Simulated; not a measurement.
**TiAl3: how settings move the results**

The task, for TiAl3: relax the cell with several choices of cutoff.

Method: DFT r2SCAN, scalar-relativistic, plane waves, PAW.

1 further run of the same task is left out (set aside as unsound or not needed). Runs told in other sessions of the task aren't counted.

## (1) The starting structure

The structure is orthorhombic, space group Pmm2 (No. 25). Conventional cell: a = 2.840 Å, b = 4.681 Å, c = 4.901 Å, α = 90.00°, β = 90.00°, γ = 90.00°. Ti (site symmetry mm2) has 10 Al at 2.83 to 2.85 Å and 2 Ti at 2.84 Å in its first shell of neighbours. Al (site symmetry mm2) is surrounded by 4 Ti at 2.83 to 2.84 Å and 8 Al at 2.84 to 2.86 Å. Around Al (site symmetry mm2) lie 8 Al at 2.81 to 2.86 Å and 4 Ti at 2.85 Å. Around Al (site symmetry mm2) lie 10 Al at 2.81 to 2.86 Å and 2 Ti at 2.85 Å.

Structure file:

```xyz
4
Lattice="2.8397 0.0000 0.0000 0.0000 4.6813 0.0000 0.0000 0.0000 4.9007" Properties=species:S:1:pos:R:3 pbc="T T T"
Ti    0.0000    2.3406    0.8131
Al    1.4198    2.3406    3.2701
Al    1.4198    0.0000    1.6217
Al    0.0000    0.0000    4.0965
```

The structure comes from the Materials Project (structure only); it is used as listed.

## (2) The base input

input.yaml

```yaml
crystal:
  lattice:
    - [2.839677, 0.0, 0.0]
    - [0.0, 4.681264, 0.0]
    - [0.0, 0.0, 4.900742]
  atoms:
    - { symbol: Ti, position: [0.0, 0.5, 0.165916] }
    - { symbol: Al, position: [0.5, 0.5, 0.667271] }
    - { symbol: Al, position: [0.5, 0.0, 0.330912] }
    - { symbol: Al, position: [0.0, 0.0, 0.8359] }
basis:
  ecutwfc: 500
kpoints:
  mp_grid: { grid: [14, 10, 10] }
hamiltonian:
  xc: r2scan
scf:
  occupations: { method: gaussian, width: 0.1 }
output:
  forces: true
  stress: true
  eigenvalues: true
  populations: true
  write_density: true
  write_potential: true
  elf: true
  volumetric_format: npy
```

Its results, from an earlier run: -1031.6594 eV/atom at zero smearing, pressure -2.17 GPa, largest force 0.040 eV/Å, no gap on the mesh, in 7 SCF cycles and 2.4 min.

## (3) Relaxation, cutoff: 250 eV

input.yaml: that of step 2 with these lines changed.

```diff
@@ -11,3 +11,3 @@
 basis:
-  ecutwfc: 500
+  ecutwfc: 250
 kpoints:
@@ -22,6 +22,6 @@
   eigenvalues: true
-  populations: true
-  write_density: true
-  write_potential: true
-  elf: true
-  volumetric_format: npy
+relax:
+  adjacent_minimum: "off"
+  f_tol: 0.01
+  max_steps: 60
+  cell: { stress_tol: 0.05 }
```

Command:

```bash
> dft run input.yaml --threads 1 --pin off --max-ram 2560MiB --backend cpu --events-out ev --progress --plain --runs-dir out
```

Standard output:

```text
Warning: basis.ecutwfc = 250 eV is below the records' recommended 500 eV, and the density's cutoff is lower with it unless basis.ecutrho_ratio is high enough to keep the records' density cutoff: compare with a run at a higher cutoff
Warning: RAYON_NUM_THREADS=1 ignored (pool sized by the plan → 1); use --threads N
Engine: dft, x86_64-unknown-linux-gnu
Pseudopotentials: kind: paw
Pseudopotential: Ti, paw, valence charge 12, recommended cutoff 500 eV (meta_gga), Ti.paw
Pseudopotential: Al, paw, valence charge 3, recommended cutoff 500 eV (meta_gga), Al.paw
Functional definition: r2SCAN
  parameter k0 = 0.174
  parameter k1 = 0.065
  parameter a1 = 4.9479
  exchange = r2scan_x(k0 = k0, k1 = k1, a1 = a1)
  correlation = r2scan_c
Crystal: 4 atoms, lattice volume = 65.147 Å³
Basis set: ecut = 250 eV, 583 PW (Γ), exchange–correlation on 60×100×108 points (64 copies of the dense FFT grid, shifted against one another)
Bands: 15, of which v1, the nominal top of the filled ones, is band 11 counted from 1 (10 counted from 0)
Symmetry: 4 space group operations
Space group: Pmm2 (ITA 25), of the structure as read, at distance tolerance 4.0e-5 Å
k-points: 288 of 1400 (time reversal used)
Non-local potential: Ti, projectors of the file, l = 0: 3, l = 1: 2, l = 2: 3, l = 3: 1
Non-local potential: Al, projectors of the file, l = 0: 2, l = 1: 2, l = 2: 1
PAW form: soft (Blöchl's): semilocal exchange-correlation on the pseudo side does not see the compensation charge
PAW frozen core: Ti, regenerated for the run's functional (the file was generated under x = pbe(κ = 0.804, μ = 0.2195149727645171), c = pbe(β = 0.06672455060314922))
PAW frozen core: Al, regenerated for the run's functional (the file was generated under x = pbe(κ = 0.804, μ = 0.2195149727645171), c = pbe(β = 0.06672455060314922))
PAW one-centre angular grid: Ti, 590 points (default); XC on 160 Gauss nodes
PAW one-centre angular grid: Al, 302 points (default); XC on 160 Gauss nodes
Initial density: superposition of atomic densities (neutral atoms: chi_scale 0, normalization atom), corrected by the library's trained network
Initial wavefunctions: pseudopotential atomic-orbital guess
Functional: x = r2scan, c = r2scan; τ floored in thin density (d = 2e-4 eV/Å³)
SCF iter   1: F=—  HF=-4125.402641 eV  |F-HF|=—  |Δ(HF+E_count)|=         —  Δρ=2.17e-2  dr2=2.99e-1  dr2_τ=5.21e-2  ethr=1.77e-3  ⟨swp⟩=5.6  Hψ=24928  notcnv=0
preconditioner: auto → Kerker (q_TF=auto, 2.259 Å⁻¹)  [metal: Δε(μ)=0.006 eV  Ē_g=5.784 eV  σ=0.100 eV  W_gap=0.03  n_scr=10 (ndim 8)  ℏωp=16.6 eV  f_vac=0.000  D(μ)=2.53/eV (n_scr^D=20)]
SCF iter   2: F=—  HF=-4125.394856 eV  |F-HF|=—  |Δ(HF+E_count)|=   7.78e-3  Δρ=1.02e-2  dr2=1.42e-1  dr2_τ=1.15e-2  ethr=1.42e-3  ⟨swp⟩=2.0  Hψ=10615  notcnv=0  defer=32
SCF iter   3: F=—  HF=-4125.388528 eV  |F-HF|=—  |Δ(HF+E_count)|=   6.33e-3  Δρ=4.23e-3  dr2=1.36e-2  dr2_τ=7.30e-4  ethr=6.77e-4  ⟨swp⟩=2.0  Hψ=5696  notcnv=0  defer=32
SCF iter   4: F=—  HF=-4125.388476 eV  |F-HF|=—  |Δ(HF+E_count)|=   5.15e-5  Δρ=8.04e-4  dr2=5.62e-4  dr2_τ=1.07e-5  ethr=6.47e-5  ⟨swp⟩=2.5  Hψ=6251  notcnv=0  defer=32
SCF iter   5: F=—  HF=-4125.388386 eV  |F-HF|=—  |Δ(HF+E_count)|=   9.01e-5  Δρ=1.30e-4  dr2=1.35e-5  dr2_τ=4.20e-7  ethr=2.68e-6  ⟨swp⟩=2.0  Hψ=5806  notcnv=0  defer=32
SCF iter   6: F=—  HF=-4125.388380 eV  |F-HF|=—  |Δ(HF+E_count)|=   5.99e-6  Δρ=3.56e-5  dr2=6.88e-7  dr2_τ=4.35e-8  ethr=6.41e-8  ⟨swp⟩=2.0  Hψ=5964  notcnv=0  defer=32
SCF iter   7: F=-4125.388380 eV  HF=-4125.388380 eV  |F-HF|=9.71e-9  |Δ(HF+E_count)|=   2.39e-8  Δρ=6.51e-6  dr2=2.81e-8  dr2_τ=9.17e-10  ethr=4.76e-10  ⟨swp⟩=4.9  Hψ=15093  notcnv=0
SCF 1 converged in 7 iterations: F = -4125.388380 eV  dr2 = 2.81e-8
relax step   1: F+E_penalty+E_count = -4125.38837992 eV  Δ(F+E_penalty+E_count) = +0.000e0 eV  max|allowed force component| = 2.882e-2 eV/Å  Δτ_max = 0.0000 Å  P = -0.262 GPa  Ω = 65.147 Å³  (7 SCF iters, dr2 threshold 1.00e-7 eV, accepted)
Crystal: 4 atoms, lattice volume = 64.887 Å³
Basis set: ecut = 250 eV, 595 PW (Γ), exchange–correlation on 60×100×108 points (64 copies of the dense FFT grid, shifted against one another)
Initial density: handed on by an earlier stage of this run
Initial wavefunctions: those handed on with the density
iter 1 solved again at ethr=1.16e-5 eV; its pass at ethr=3.10e-3 eV (dr2=2.43e-3 eV) is discarded
SCF iter   1: F=—  HF=-4125.410015 eV  |F-HF|=—  |Δ(HF+E_count)|=         —  Δρ=2.15e-3  dr2=2.76e-3  dr2_τ=1.23e-2  ethr=1.16e-5  ⟨swp⟩=1.0  Hψ=26653  notcnv=0
preconditioner: auto → Kerker (q_TF=auto, 2.261 Å⁻¹)  [metal: Δε(μ)=0.009 eV  Ē_g=5.673 eV  σ=0.100 eV  W_gap=0.05  n_scr=10 (ndim 8)  ℏωp=16.6 eV  f_vac=0.000  D(μ)=2.32/eV (n_scr^D=12)]
SCF iter   2: F=—  HF=-4125.419378 eV  |F-HF|=—  |Δ(HF+E_count)|=   9.36e-3  Δρ=1.11e-3  dr2=6.75e-4  dr2_τ=6.48e-5  ethr=1.16e-5  ⟨swp⟩=2.0  Hψ=7082  notcnv=0
SCF iter   3: F=—  HF=-4125.419437 eV  |F-HF|=—  |Δ(HF+E_count)|=   5.92e-5  Δρ=6.13e-4  dr2=2.88e-4  dr2_τ=1.25e-5  ethr=3.21e-6  ⟨swp⟩=2.0  Hψ=4881  notcnv=0
SCF iter   4: F=—  HF=-4125.419433 eV  |F-HF|=—  |Δ(HF+E_count)|=   4.10e-6  Δρ=2.09e-4  dr2=3.02e-5  dr2_τ=2.49e-6  ethr=1.37e-6  ⟨swp⟩=2.2  Hψ=5360  notcnv=0
SCF iter   5: F=—  HF=-4125.419430 eV  |F-HF|=—  |Δ(HF+E_count)|=   3.35e-6  Δρ=7.71e-5  dr2=3.69e-6  dr2_τ=1.69e-7  ethr=1.44e-7  ⟨swp⟩=2.4  Hψ=6218  notcnv=0
SCF iter   6: F=-4125.419430 eV  HF=-4125.419430 eV  |F-HF|=1.85e-8  |Δ(HF+E_count)|=   1.92e-7  Δρ=1.25e-5  dr2=1.14e-7  dr2_τ=2.41e-9  ethr=1.90e-9  ⟨swp⟩=2.7  Hψ=14757  notcnv=0
the search or the solves at the SCF's close seem to have found levels that the self-consistency loop had missed (the run counts 2). By its estimate they hold under 1e-12 electrons; where the run keeps them, the occupations were computed again with them
SCF 2 converged in 6 iterations: F = -4125.419430 eV  dr2 = 1.14e-7
relax step   2: F+E_penalty+E_count = -4125.41942977 eV  Δ(F+E_penalty+E_count) = -3.105e-2 eV  max|allowed force component| = 3.787e-2 eV/Å  Δτ_max = 0.0142 Å  P = +0.444 GPa  Ω = 64.887 Å³  energy of the carried Pulay correction = +2.990e-2 eV  (6 SCF iters, dr2 threshold 4.00e-7 eV, accepted)
Crystal: 4 atoms, lattice volume = 65.079 Å³
Basis set: ecut = 250 eV, 591 PW (Γ), exchange–correlation on 60×100×108 points (64 copies of the dense FFT grid, shifted against one another)
iter 1 solved again at ethr=3.48e-6 eV; its pass at ethr=3.10e-3 eV (dr2=7.31e-4 eV) is discarded
SCF iter   1: F=—  HF=-4125.399472 eV  |F-HF|=—  |Δ(HF+E_count)|=         —  Δρ=1.00e-3  dr2=6.82e-4  dr2_τ=2.24e-3  ethr=3.48e-6  ⟨swp⟩=2.0  Hψ=26556  notcnv=0
preconditioner: auto → Kerker (q_TF=auto, 2.260 Å⁻¹)  [metal: Δε(μ)=0.002 eV  Ē_g=5.661 eV  σ=0.100 eV  W_gap=0.01  n_scr=10 (ndim 8)  ℏωp=16.6 eV  f_vac=0.000  D(μ)=2.37/eV (n_scr^D=12)]
SCF iter   2: F=—  HF=-4125.401282 eV  |F-HF|=—  |Δ(HF+E_count)|=   1.81e-3  Δρ=4.98e-4  dr2=1.54e-4  dr2_τ=1.73e-5  ethr=3.25e-6  ⟨swp⟩=2.0  Hψ=6949  notcnv=0
SCF iter   3: F=—  HF=-4125.401287 eV  |F-HF|=—  |Δ(HF+E_count)|=   4.48e-6  Δρ=2.86e-4  dr2=5.24e-5  dr2_τ=2.94e-6  ethr=7.33e-7  ⟨swp⟩=2.0  Hψ=4782  notcnv=0
SCF iter   4: F=—  HF=-4125.401287 eV  |F-HF|=—  |Δ(HF+E_count)|=   6.36e-8  Δρ=9.28e-5  dr2=5.79e-6  dr2_τ=3.86e-7  ethr=2.49e-7  ⟨swp⟩=2.5  Hψ=6001  notcnv=0
SCF iter   5: F=—  HF=-4125.401286 eV  |F-HF|=—  |Δ(HF+E_count)|=   6.69e-7  Δρ=3.76e-5  dr2=1.16e-6  dr2_τ=3.73e-8  ethr=2.76e-8  ⟨swp⟩=2.6  Hψ=6788  notcnv=0
SCF iter   6: F=-4125.401286 eV  HF=-4125.401286 eV  |F-HF|=1.01e-8  |Δ(HF+E_count)|=   1.14e-7  Δρ=6.37e-6  dr2=3.32e-8  dr2_τ=5.49e-10  ethr=1.90e-9  ⟨swp⟩=3.2  Hψ=11754  notcnv=0
SCF 3 converged in 6 iterations: F = -4125.401286 eV  dr2 = 3.32e-8
relax step   3: F+E_penalty+E_count = -4125.40128616 eV  Δ(F+E_penalty+E_count) = +1.814e-2 eV  max|allowed force component| = 1.368e-2 eV/Å  Δτ_max = 0.0052 Å  P = -0.069 GPa  Ω = 65.079 Å³  energy of the carried Pulay correction = +7.765e-3 eV  (6 SCF iters, dr2 threshold 4.00e-7 eV, accepted)
[... from here on, the SCF cycles and remarks between the steps are left out ...]
relax step   4: F+E_penalty+E_count = -4125.40520608 eV  Δ(F+E_penalty+E_count) = -3.920e-3 eV  max|allowed force component| = 5.679e-3 eV/Å  Δτ_max = 0.0013 Å  P = +0.023 GPa  Ω = 65.046 Å³  energy of the carried Pulay correction = +1.166e-2 eV  (5 SCF iters, dr2 threshold 2.60e-8 eV, accepted)
relax step   5: F+E_penalty+E_count = -4125.39921083 eV  Δ(F+E_penalty+E_count) = +5.995e-3 eV  max|allowed force component| = 1.364e-2 eV/Å  Δτ_max = 0.0000 Å  P = -0.051 GPa  Ω = 65.046 Å³  stress off target by 1.38e0 GPa  SCF on the basis re-selected at this cell (its energy is not comparable with the rows above)  (7 SCF iters)
relax step   6: F+E_penalty+E_count = -4125.39854252 eV  Δ(F+E_penalty+E_count) = +6.683e-4 eV  max|allowed force component| = 1.665e-2 eV/Å  Δτ_max = 0.0080 Å  P = -0.028 GPa  Ω = 65.056 Å³  energy of the carried Pulay correction = -3.198e-3 eV  (6 SCF iters, dr2 threshold 4.00e-7 eV, accepted)
relax step   7: F+E_penalty+E_count = -4125.39976284 eV  Δ(F+E_penalty+E_count) = -1.220e-3 eV  max|allowed force component| = 4.420e-3 eV/Å  Δτ_max = 0.0012 Å  P = -0.014 GPa  Ω = 65.046 Å³  energy of the carried Pulay correction = -2.012e-3 eV  (4 SCF iters, dr2 threshold 3.70e-8 eV, accepted)
relax step   8: F+E_penalty+E_count = -4125.40241927 eV  Δ(F+E_penalty+E_count) = -2.656e-3 eV  max|allowed force component| = 7.651e-3 eV/Å  Δτ_max = 0.0000 Å  P = -0.013 GPa  Ω = 65.046 Å³  stress off target by 5.12e-1 GPa  SCF on the basis re-selected at this cell (its energy is not comparable with the rows above)  (7 SCF iters)
relax step   9: F+E_penalty+E_count = -4125.40202350 eV  Δ(F+E_penalty+E_count) = +3.958e-4 eV  max|allowed force component| = 3.376e-4 eV/Å  Δτ_max = 0.0025 Å  P = +0.002 GPa  Ω = 65.048 Å³  energy of the carried Pulay correction = -7.627e-4 eV  (5 SCF iters, dr2 threshold 4.00e-7 eV, accepted)
relax step  10: F+E_penalty+E_count = -4125.40172951 eV  Δ(F+E_penalty+E_count) = +2.940e-4 eV  max|allowed force component| = 2.988e-3 eV/Å  Δτ_max = 0.0000 Å  P = +0.001 GPa  Ω = 65.048 Å³  stress off target by 1.88e-1 GPa  SCF on the basis re-selected at this cell (its energy is not comparable with the rows above)  (7 SCF iters)
relax step  11: F+E_penalty+E_count = -4125.40124948 eV  Δ(F+E_penalty+E_count) = +4.800e-4 eV  max|allowed force component| = 1.885e-4 eV/Å  Δτ_max = 0.0011 Å  P = +0.002 GPa  Ω = 65.050 Å³  energy of the carried Pulay correction = -5.320e-4 eV  (5 SCF iters, dr2 threshold 8.79e-8 eV, accepted)
relax step  12: F+E_penalty+E_count = -4125.40284732 eV  Δ(F+E_penalty+E_count) = -1.598e-3 eV  max|allowed force component| = 8.406e-4 eV/Å  Δτ_max = 0.0000 Å  P = +0.001 GPa  Ω = 65.050 Å³  stress off target by 8.21e-2 GPa  SCF on the basis re-selected at this cell (its energy is not comparable with the rows above)  (6 SCF iters)
relax step  13: F+E_penalty+E_count = -4125.40255332 eV  Δ(F+E_penalty+E_count) = +2.940e-4 eV  max|allowed force component| = 5.244e-5 eV/Å  Δτ_max = 0.0004 Å  P = -0.000 GPa  Ω = 65.052 Å³  energy of the carried Pulay correction = -3.036e-4 eV  (5 SCF iters, dr2 threshold 1.68e-8 eV, accepted)
iter 1 solved again at ethr=6.04e-8 eV; its pass at ethr=3.10e-3 eV (dr2=1.27e-5 eV) is discarded
SCF iter   1: F=—  HF=-4125.402348 eV  |F-HF|=—  |Δ(HF+E_count)|=         —  Δρ=9.76e-6  dr2=3.08e-8  dr2_τ=1.82e-8  ethr=6.04e-8  ⟨swp⟩=2.6  Hψ=35364  notcnv=0
SCF iter   2: F=—  HF=-4125.402348 eV  |F-HF|=—  |Δ(HF+E_count)|=   4.78e-7  Δρ=5.17e-6  dr2=6.38e-9  dr2_τ=1.60e-9  ethr=1.47e-10  ⟨swp⟩=2.4  Hψ=6484  notcnv=0
SCF iter   3: F=—  HF=-4125.402348 eV  |F-HF|=—  |Δ(HF+E_count)|=   5.66e-9  Δρ=2.50e-6  dr2=1.75e-9  dr2_τ=2.92e-10  ethr=3.04e-11  ⟨swp⟩=2.1  Hψ=5125  notcnv=0
SCF iter   4: F=—  HF=-4125.402348 eV  |F-HF|=—  |Δ(HF+E_count)|=   1.65e-9  Δρ=3.59e-7  dr2=9.03e-11  dr2_τ=1.28e-12  ethr=8.35e-12  ⟨swp⟩=2.7  Hψ=6479  notcnv=0
SCF iter   5: F=-4125.402348 eV  HF=-4125.402348 eV  |F-HF|=1.82e-12  |Δ(HF+E_count)|=  1.46e-11  Δρ=3.36e-8  dr2=4.65e-13  dr2_τ=2.76e-13  ethr=1.00e-12  ⟨swp⟩=3.3  Hψ=11803  notcnv=0
SCF 14 converged in 5 iterations: F = -4125.402348 eV  dr2 = 4.65e-13
relax step  14: F+E_penalty+E_count = -4125.40234798 eV  Δ(F+E_penalty+E_count) = +2.053e-4 eV  max|allowed force component| = 3.201e-4 eV/Å  Δτ_max = 0.0000 Å  P = -0.001 GPa  Ω = 65.052 Å³  stress off target by 2.96e-2 GPa  SCF on the basis re-selected at this cell (its energy is not comparable with the rows above)  (5 SCF iters)
basis re-selected at this cell: Δ(F+E_penalty+E_count) = +2.053e-4 eV, ΔP = -0.001 GPa vs the last step (what re-selecting the basis moved, of the pressure what is left beyond the Pulay correction that the steps carried, after the strain that the cell walked since its last selection, with what the two solves' SCF thresholds leave and, on support functions, any second-order correction that the steps lacked; it is no measure of the basis error at this ecutwfc). This SCF's stress stands 2.96e-2 GPa from its target on what of the cell is left free (relax.cell.stress_tol is 5.00e-2 GPa) and its largest allowed force component is 3.20e-4 eV/Å (relax.f_tol is 1.00e-2 eV/Å): within both
SCF converged after 5 iterations
Free energy (F): -4125.402348 eV
Harris-Foulkes:  -4125.402348 eV  (|F-HF|=1.82e-12)
Internal energy: -4125.390714 eV  (E = F + TS)
E sigma→0 (E₀):  -4125.396531 eV
Entropy (-TS):   -0.011634 eV (-2.909 meV/atom)
Fermi energy:    9.380400 eV
--- Per-component energies (eV) ---
  E_band       = -174.272354
  E_kinetic    = 345.541757
  E_local      = -1295.975042  (includes V_loc(G=0)·N_el)
  E_nonlocal   = 37.282194
  E_hartree    = 574.240188
  E_xc         = -204.106847
  E_vxc        = -227.786960  (∫ρ·V_xc dr)
  E_paw        = -2477.782720  (= ΣΔE_a)
  E_vpaw       = -194.697328  (= ΣTr[D̂ρ^β])
  E_aug_tail   = 0.002003  (compensation charges beyond the density's cutoff)
  E_vtau       = 12.880643  (kinetic-family band-sum trace: ∫τ·v_τ [+ j·A + Jᵃ·Aᵃ] dr)
  E_ewald      = -1104.158467
  E_core_change = -0.433781  (= ΣΔE_core)
  E_smearing   = -0.011634  (= −TS)
  E_closure    = -0.000000  (closes the sum)
  Σ components = -4125.402348   (vs F -4125.402348, Δ=0.00e0)
--- Forces (eV/Å), atoms counted from 1 ---
  atom   1  Ti     0.00000000     0.00000000    -0.00027474
  atom   2  Al     0.00000000     0.00000000     0.00008088
  atom   3  Al     0.00000000     0.00000000     0.00023276
  atom   4  Al     0.00000000     0.00000000     0.00014234
  max |Σ_I F_I| component: 1.81e-4 eV/Å
--- Stress (GPa, compression-positive) ---
       -0.029568       0.000000       0.000000
        0.000000       0.012320       0.000000
        0.000000       0.000000       0.014702
  P = ⅓ Tr σ = -0.0008 GPa (-0.008 kbar)
--- Band table (eV; the first three rows and the last of 288) ---
  k-point 0: bands = ["-49.8229", "-25.0253", "-24.9991", "-24.5830", "-1.4206", "3.9251", "5.1842", "5.4886", "6.4836", "8.4923", "8.8589", "12.0835", "12.1003", "12.1301", "12.2092"]
  k-point 1: bands = ["-49.8223", "-25.0127", "-24.9976", "-24.5814", "-1.3568", "3.4928", "5.3331", "5.5036", "6.8847", "8.4470", "8.8224", "11.7166", "12.0887", "12.1016", "12.2115"]
  k-point 2: bands = ["-49.8225", "-25.0109", "-24.9962", "-24.5907", "-1.1683", "2.6823", "5.5520", "5.5924", "7.6634", "8.3360", "8.6700", "11.3400", "11.9762", "12.0691", "12.1810"]
  k-point 287: bands = ["-49.7522", "-25.0728", "-24.9420", "-24.9382", "5.3958", "5.6391", "5.8876", "6.0116", "6.4465", "6.5934", "8.6124", "9.2124", "10.5240", "11.7027", "11.9540"]
--- Relaxed structure (9 steps of the walk, 9 accepted, 5 SCFs on fresh bases) ---
  F+E_penalty+E_count = -4125.40234798 eV   max|allowed force component| = 3.201e-4 eV/Å   (the final SCF, on the basis selected at the relaxed cell)
  cell:  # Å, volume = 65.0523 Å³
    - [2.7881711399841436, 0.0, 0.0]
    - [0.0, 4.726450673706805, 0.0]
    - [0.0, 0.0, 4.9363741554394505]
  atoms:
    - { symbol: Ti, position: [0.0, 0.5, 0.16267307044672255] }
    - { symbol: Al, position: [0.5, 0.5, 0.6628271089924676] }
    - { symbol: Al, position: [0.5, 0.0, 0.33402101877752666] }
    - { symbol: Al, position: [0.0, 0.0, 0.840477801783283] }
```

Wall time 9.6 min (1 thread of Intel Xeon at 2.50GHz (Skylake/Cascade Lake), shared host); peak memory 0.53 GiB.

Step by step:

| step | energy from step 1 (eV/cell) | largest force component (eV/Å) | pressure (GPa) | volume (Å³) |
| --- | --- | --- | --- | --- |
| 1 | 0.0000 | 0.0288 | -0.26 | 65.15 |
| 2 | -0.0310 | 0.0379 | 0.44 | 64.89 |
| 3 | -0.0129 | 0.0137 | -0.07 | 65.08 |
| 4 | -0.0168 | 0.0057 | 0.02 | 65.05 |
| 5 | -0.0108 | 0.0136 | -0.05 | 65.05 |
| 6 | -0.0102 | 0.0166 | -0.03 | 65.06 |
| 7 | -0.0114 | 0.0044 | -0.01 | 65.05 |
| 8 | -0.0140 | 0.0077 | -0.01 | 65.05 |
| 9 | -0.0136 | 0.0003 | 0.00 | 65.05 |
| 10 | -0.0133 | 0.0030 | 0.00 | 65.05 |
| 11 | -0.0129 | 0.0002 | 0.00 | 65.05 |
| 12 | -0.0145 | 0.0008 | 0.00 | 65.05 |
| 13 | -0.0142 | 0.0001 | 0.00 | 65.05 |
| 14 | -0.0140 | 0.0003 | 0.00 | 65.05 |

Step 1 is the start. Steps 5, 8, 10, 12, 14 each repeat the geometry before them on a plane-wave basis chosen anew, so the energy can jump there without any move. The walk judges its steps with a correction for the finite basis (Pulay term) that this column leaves out, so accepted steps can climb here and lower ones be refused. The cutoff lies under the recommended one, as the log warns, so the cell and pressures carry a basis error.

|  | before | after | change |
| --- | --- | --- | --- |
| a (Å) | 2.840 | 2.788 | -1.8 % |
| b (Å) | 4.681 | 4.726 | +1.0 % |
| c (Å) | 4.901 | 4.936 | +0.7 % |
| volume (Å³/atom) | 16.29 | 16.26 | -0.1 % |
| shortest distance (Å) | 2.811 | 2.788 | -0.8 % |
| space group (0.01 Å) | Pmm2 | Pmm2 | same |

The run keeps the 4 symmetry operations of the start, so it could not have lowered the symmetry.

This run gives -1031.3491 eV/atom at zero smearing, volume 16.26 Å³/atom and no gap on the mesh. The log warns that the cutoff lies under the recommended one.

(Part 1 of 4 ends here.)
